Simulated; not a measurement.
# C3H10AlNO: a spread of methods and bases, part 2 of 2

Gaussian basis; the settings change from run to run. The steps go on from the part before.

**7. B97M-V/x2c-TZVPPall**

Options: relativity set to none.

in.yaml reads:

```yaml
crystal:
  periodic: [false, false, false]
  atoms:
    - {symbol: C, position_ang: [1.443488, -2.790629, 0.644065]}
    - {symbol: O, position_ang: [0.673596, -1.638835, 0.486745]}
    - {symbol: Al, position_ang: [0.820332, -0.213961, -0.406715]}
    - {symbol: N, position_ang: [-0.479489, 0.969836, -0.237562]}
    - {symbol: C, position_ang: [-0.490542, 2.229866, -0.936965]}
    - {symbol: C, position_ang: [-1.636231, 0.786023, 0.604266]}
    - {symbol: H, position_ang: [0.866145, -3.675634, 0.354401]}
    - {symbol: H, position_ang: [1.736356, -2.911793, 1.692918]}
    - {symbol: H, position_ang: [2.359770, -2.774634, 0.039232]}
    - {symbol: H, position_ang: [2.053313, 0.067878, -1.352223]}
    - {symbol: H, position_ang: [-1.370465, 2.324820, -1.589917]}
    - {symbol: H, position_ang: [0.399506, 2.334925, -1.563680]}
    - {symbol: H, position_ang: [-0.509977, 3.081238, -0.240970]}
    - {symbol: H, position_ang: [-1.589463, -0.177541, 1.115479]}
    - {symbol: H, position_ang: [-2.568476, 0.815690, 0.021500]}
    - {symbol: H, position_ang: [-1.707854, 1.572750, 1.369435]}
basis:
  gaussian: {orbitals: x2c-TZVPPall}
hamiltonian: {xc: {name: B97M-V}, pseudopotentials: {relativity: none}}
output: {forces: true}
```

Started as:

```console
$ dft run in.yaml --threads 2 --pin off --events-out ev --progress --plain --max-ram 20480MiB --backend cuda --devices 0, --max-vram 18GiB
```

The program printed:

```text
Functional definition: B97M-V
  name "B97M-V"
  cite "Mardirossian & Head-Gordon, J. Chem. Phys. 142, 074111 (2015) doi:10.1063/1.4907719"
  cite "Becke, J. Chem. Phys. 107, 8554 (1997) doi:10.1063/1.475007"
  cite "Vydrov & Van Voorhis, J. Chem. Phys. 133, 244103 (2010) doi:10.1063/1.3521275"
  # Of w^i u^j: cxij and so on, Table III.
  parameter cx00 = 1.000
  parameter cx01 = 1.308
  parameter cx02 = 1.901
  parameter cx10 = 0.416
  parameter cx11 = 3.070
  parameter css00 = 1.000
  parameter css02 = -1.855
  parameter css10 = -5.668
  parameter css32 = -20.497
  parameter css42 = -20.364
  parameter cos00 = 1.000
  parameter cos01 = 1.573
  parameter cos03 = -6.298
  parameter cos10 = 2.535
  parameter cos32 = -6.427
  parameter b = 6.0
  parameter c = 0.01
  gx(w, u) = cx00 + cx01*u + cx02*u^2 + (cx10 + cx11*u)*w
  gss(w, u) = css00 + css02*u^2 + css10*w + (css32*w^3 + css42*w^4)*u^2
  gos(w, u) = cos00 + cos01*u + cos03*u^3 + cos10*w + cos32*w^3*u^2
  exchange = spin_sum(e_x_unif_s*gx(b97_w, b97_u_x))
  correlation = spin_sum(e_c_pw_mod_same_spin*gss(b97_w, b97_u_same))
      + integral(e_c_pw_mod_opposite_spin*gos(b97_w_opposite, b97_u_opposite)) + vv10(b, c)
1703 factors; their error is unknown
mean field evaluation 1: about -13391.1898 eV, gradient 8.9e1 eV
mean field evaluation 2: about -13332.8616 eV, gradient 1.7e2 eV
mean field evaluation 4: about -13408.3454 eV, gradient 1.3e1 eV
mean field evaluation 8: about -13408.6830 eV, gradient 3.5e-1 eV
mean field evaluation 16: about -13408.6526 eV, gradient 3.5e-4 eV
mean field -13408.65254443 eV, -492.7588922966 hartree, gradient 5.3e-5 eV, S^2 0.000000; 0 other end points of the search recorded, 0 dependent functions left out
the calculation of the forces begins
reference -13408.65262354 eV, -492.7588952040 hartree; 28, 28 occupied and 309, 309 virtual orbitals, 1703 factors
WARN: the results are in doubt because the basis set is contracted for relativity, which is off
Total energy: -13408.65262354 eV, -492.7588952040 hartree
Atom 0 at     1.443488    -2.790629     0.644065 Å, force     0.117826    -0.174052     0.021285 eV/Å
Atom 1 at     0.673596    -1.638835     0.486745 Å, force    -0.049830     0.195570    -0.077620 eV/Å
Atom 2 at     0.820332    -0.213961    -0.406715 Å, force     0.032556    -0.098357     0.040054 eV/Å
Atom 3 at    -0.479489     0.969836    -0.237562 Å, force     0.113685    -0.114062    -0.009106 eV/Å
Atom 4 at    -0.490542     2.229866    -0.936965 Å, force    -0.021290     0.123771    -0.058024 eV/Å
Atom 5 at    -1.636231     0.786023     0.604266 Å, force    -0.109838    -0.002535     0.070050 eV/Å
Atom 6 at     0.866145    -3.675634     0.354401 Å, force     0.123107     0.172754     0.058932 eV/Å
Atom 7 at     1.736356    -2.911793     1.692918 Å, force    -0.054164     0.017786    -0.212697 eV/Å
Atom 8 at     2.359770    -2.774634     0.039232 Å, force    -0.164212    -0.015815     0.116258 eV/Å
Atom 9 at     2.053313     0.067878    -1.352223 Å, force    -0.084921    -0.011791     0.059178 eV/Å
Atom 10 at    -1.370465     2.324820    -1.589917 Å, force     0.142326    -0.002723     0.113983 eV/Å
Atom 11 at     0.399506     2.334925    -1.563680 Å, force    -0.178170    -0.020140     0.125056 eV/Å
Atom 12 at    -0.509977     3.081238    -0.240970 Å, force    -0.007519    -0.136508    -0.121481 eV/Å
Atom 13 at    -1.589463    -0.177541     1.115479 Å, force    -0.005141     0.188834    -0.102410 eV/Å
Atom 14 at    -2.568476     0.815690     0.021500 Å, force     0.147637     0.005185     0.106422 eV/Å
Atom 15 at    -1.707854     1.572750     1.369435 Å, force    -0.002053    -0.127919    -0.129881 eV/Å
Dipole moment:    -0.014627    -0.002459     0.010376 e Å
In doubt: the basis set is contracted for relativity, which is off
```

Wall time 4.3 s (1 × H100 (card shared with other runs) with 2 threads of AMD EPYC 7R13, shared host); peak host memory 0.95 GiB.

Largest force 0.220 eV/Å, dipole 0.09 D. The log holds a warning on this run.

**8. LC-wPBE/def2-mTZVPP**

Options: a point charge of 0.50 e beside it, relativity set to none.

Edit in.yaml of step 7 so:

```diff
@@ -20,4 +20,4 @@
 basis:
-  gaussian: {orbitals: x2c-TZVPPall}
-hamiltonian: {xc: {name: B97M-V}, pseudopotentials: {relativity: none}}
+  gaussian: {orbitals: def2-mTZVPP, point_charges: [{charge: 0.50, position_ang: [5.679, -0.889, -0.788]}]}
+hamiltonian: {xc: {name: LC-wPBE}, pseudopotentials: {relativity: none}}
 output: {forces: true}
```

Started as:

```console
$ dft run in.yaml --threads 2 --pin off --events-out ev --progress --plain --max-ram 20480MiB --backend cpu
```

The program printed:

```text
Functional definition: LC-wPBE
  name "LC-wPBE"
  cite "Vydrov & Scuseria, J. Chem. Phys. 125, 234109 (2006) doi:10.1063/1.2409292"
  cite "Heyd & Scuseria, J. Chem. Phys. 120, 7274 (2004) doi:10.1063/1.1668634"
  cite "Ernzerhof & Perdew, J. Chem. Phys. 109, 3313 (1998) doi:10.1063/1.476928"
  cite "Perdew, Burke & Ernzerhof, Phys. Rev. Lett. 77, 3865 (1996) doi:10.1103/PhysRevLett.77.3865"
  parent pbe
  parameter omega = 0.4/bohr
  exchange = pbe_x_sr(omega) + exact_x_lr(omega)
  correlation = pbe_c
1668 factors; their error is unknown
584 factors; integrals over basis functions are off by at most 2.3e-5 eV
mean field evaluation 1: about -13397.3679 eV, gradient 6.8e1 eV
mean field evaluation 2: about -13396.4171 eV, gradient 7.4e1 eV
mean field evaluation 4: about -13405.8403 eV, gradient 2.8e0 eV
mean field evaluation 8: about -13405.8663 eV, gradient 5.7e-2 eV
mean field evaluation 16: about -13405.8170 eV, gradient 4.9e-5 eV
mean field -13405.81700432 eV, -492.6546881197 hartree, gradient 4.9e-5 eV, S^2 0.000000; 0 other end points of the search recorded, 0 dependent functions left out
the calculation of the forces begins
reference -13405.81700433 eV, -492.6546881200 hartree; 28, 28 occupied and 149, 149 virtual orbitals, 1668 factors
Total energy: -13405.81700433 eV, -492.6546881200 hartree
Atom 0 at     1.443488    -2.790629     0.644065 Å, force    -0.014540    -0.156828     0.098204 eV/Å
Atom 1 at     0.673596    -1.638835     0.486745 Å, force     0.127144    -0.088976     0.029258 eV/Å
Atom 2 at     0.820332    -0.213961    -0.406715 Å, force    -0.359918     0.262142    -0.026925 eV/Å
Atom 3 at    -0.479489     0.969836    -0.237562 Å, force     0.236029    -0.108658    -0.060303 eV/Å
Atom 4 at    -0.490542     2.229866    -0.936965 Å, force    -0.059906     0.206102    -0.080362 eV/Å
Atom 5 at    -1.636231     0.786023     0.604266 Å, force    -0.201733     0.008575     0.117921 eV/Å
Atom 6 at     0.866145    -3.675634     0.354401 Å, force     0.047716     0.047954     0.005776 eV/Å
Atom 7 at     1.736356    -2.911793     1.692918 Å, force    -0.022031     0.003616    -0.035239 eV/Å
Atom 8 at     2.359770    -2.774634     0.039232 Å, force    -0.011894     0.001358    -0.035730 eV/Å
Atom 9 at     2.053313     0.067878    -1.352223 Å, force     0.117613    -0.047796     0.036523 eV/Å
Atom 10 at    -1.370465     2.324820    -1.589917 Å, force     0.071474    -0.028865     0.040449 eV/Å
Atom 11 at     0.399506     2.334925    -1.563680 Å, force    -0.020476     0.011959    -0.001334 eV/Å
Atom 12 at    -0.509977     3.081238    -0.240970 Å, force     0.014780    -0.070911    -0.035180 eV/Å
Atom 13 at    -1.589463    -0.177541     1.115479 Å, force    -0.013739     0.022060    -0.005879 eV/Å
Atom 14 at    -2.568476     0.815690     0.021500 Å, force     0.086997    -0.018268     0.022106 eV/Å
Atom 15 at    -1.707854     1.572750     1.369435 Å, force     0.035639    -0.058814    -0.054574 eV/Å
Dipole moment:    -0.137297     0.031266     0.015825 e Å
```

Run time: 3.6 s. Hardware: 2 threads of AMD EPYC 7R13, shared host; peak memory 0.35 GiB.

Largest force 0.446 eV/Å, dipole 0.68 D.

**9. RPBE/def2-SVP**

Options: unrestricted orbitals, D3(BJ) with three-body dispersion.

Edit in.yaml of step 8 so:

```diff
@@ -20,4 +20,4 @@
 basis:
-  gaussian: {orbitals: def2-mTZVPP, point_charges: [{charge: 0.50, position_ang: [5.679, -0.889, -0.788]}]}
-hamiltonian: {xc: {name: LC-wPBE}, pseudopotentials: {relativity: none}}
-output: {forces: true}
+  gaussian: {orbitals: def2-SVP}
+magnetization: {spin_polarized: true, initial_magnetization: 0}
+hamiltonian: {xc: {name: RPBE}, dispersion: d3bjatm}
```

Same command.

The program printed:

```text
Functional definition: RPBE
  name "RPBE"
  cite "Hammer, Hansen & Nørskov, Phys. Rev. B 59, 7413 (1999) doi:10.1103/PhysRevB.59.7413"
  cite "Perdew, Burke & Ernzerhof, Phys. Rev. Lett. 77, 3865 (1996) doi:10.1103/PhysRevLett.77.3865"
  parameter kappa = 0.804
  parameter beta = 0.06672455060314922
  exchange = rpbe_x(kappa = kappa, mu = beta*pi^2/3)
  correlation = pbe_c(beta = beta)
1562 factors; their error is unknown
mean field evaluation 1: about -13385.3523 eV, gradient 5.9e1 eV
mean field evaluation 2: about -13327.6330 eV, gradient 1.2e2 eV
mean field evaluation 4: about -13401.4489 eV, gradient 9.2e0 eV
mean field evaluation 8: about -13401.7964 eV, gradient 1.9e-1 eV
mean field evaluation 16: about -13401.7234 eV, gradient 1.9e-3 eV
mean field -13401.72336455 eV, -492.5042496327 hartree, gradient 5.1e-5 eV, S^2 0.000000; 0 other end points of the search recorded, 0 dependent functions left out
reference -13401.72340556 eV, -492.5042511401 hartree; 28, 28 occupied and 110, 110 virtual orbitals, 1562 factors
Total energy: -13403.26194405 eV, -492.5607913868 hartree
```

Run time: 3.1 s. Hardware: 2 threads of AMD EPYC 7R13, shared host.

⟨S²⟩ 0.000.

**10. MP2/aug-pcseg-2**

Options: charge +1, multiplicity 2, a point charge of 0.50 e beside it.

Edit in.yaml of step 9 so:

```diff
@@ -20,4 +20,6 @@
 basis:
-  gaussian: {orbitals: def2-SVP}
-magnetization: {spin_polarized: true, initial_magnetization: 0}
-hamiltonian: {xc: {name: RPBE}, dispersion: d3bjatm}
+  gaussian: {orbitals: aug-pcseg-2, point_charges: [{charge: 0.50, position_ang: [5.594, 0.299, 0.224]}]}
+total_charge: 1
+magnetization: {spin_polarized: true, initial_magnetization: 1}
+hamiltonian: {xc: {name: HF}}
+correlation: {method: mp2}
```

Started as:

```console
$ dft run in.yaml --threads 2 --pin off --events-out ev --progress --plain --max-ram 20480MiB --backend cuda --devices 0, --max-vram 18GiB
```

The program printed:

```text
Functional definition: HF
  name "HF"
  cite "Fock, Z. Phys. 61, 126 (1930) doi:10.1007/BF01340294"
  parent pbe
  exchange = exact_x
  correlation = 0
3059 factors; integrals over basis functions are off by at most 9.5e-4 eV
mean field evaluation 1: about -13337.4606 eV, gradient 4.5e1 eV
mean field evaluation 2: about -13337.4630 eV, gradient 4.5e1 eV
mean field evaluation 4: about -13347.1624 eV, gradient 5.4e0 eV
mean field evaluation 8: about -13347.4755 eV, gradient 3.5e-1 eV
mean field evaluation 16: about -13343.1778 eV, gradient 8.4e0 eV
mean field -13347.47761665 eV, -490.5107551667 hartree, gradient 1.7e-6 eV, S^2 0.763823; 0 other end points of the search recorded, 0 dependent functions left out
10 core orbitals not correlated: weight in the atoms' cores, before any rotation towards them, 1.000 or more for the frozen orbitals, at most 0.000 for the correlated occupied ones
reference -13347.47761665 eV, -490.5107551667 hartree; 18, 17 occupied and 482, 483 virtual orbitals, 3059 factors
second order -27.18707123 eV of doubles, -0.00000000 eV of singles
Total energy: -13374.66468788 eV, -491.5098616061 hartree
```

It took 7 s on 1 × H100 (card shared with other runs) with 2 threads of AMD EPYC 7R13, shared host; peak host memory 1.1 GiB.

⟨S²⟩ 0.764.

**11. The runs in one table**

```csv
level,charge,multiplicity,geometry,functions,energy (eV),time
B97M-V/pcseg-2,-1,2,relaxed,324,-13409.035,14 s
SPW92/aug-pcseg-2,0,3,shaken,510,-13319.923,9 s
SPW92/pcseg-2,0,1,relaxed,324,-13326.125,2.3 s
PBE/6-31G,0,1,"shaken, point charge",78,-13392.728,0.96 s
B2GP-PLYP/6-31G,-1,2,relaxed,78,-13387.362,9.5 s
B97M-V/x2c-TZVPPall,0,1,relaxed,337,-13408.653,4.3 s
LC-wPBE/def2-mTZVPP,0,1,"relaxed, point charge",177,-13405.817,3.6 s
RPBE/def2-SVP,0,1,relaxed,138,-13403.262,3.1 s
MP2/aug-pcseg-2,1,2,"relaxed, point charge",510,-13374.665,7 s
```

**12. Results**

The summary covers parts 1 to 2.

| quantity | value |
| --- | --- |
| runs | 9 |
| quickest | PBE/6-31G, 0.96 s |
| slowest | B97M-V/pcseg-2, 14 s |
| spread of total energies, same state and geometry | 82.5 eV |

In words: B97M-V/pcseg-2 took 14 times as long as PBE/6-31G. The jobs differ in tasks and options as well as level. The totals spread over 83 eV; they can't be compared across methods or bases. At the PBE0-D4/def2-TZVP geometry and in the same state, the sound runs without point charges leave forces up to 0.59 eV/Å (SPW92/pcseg-2).
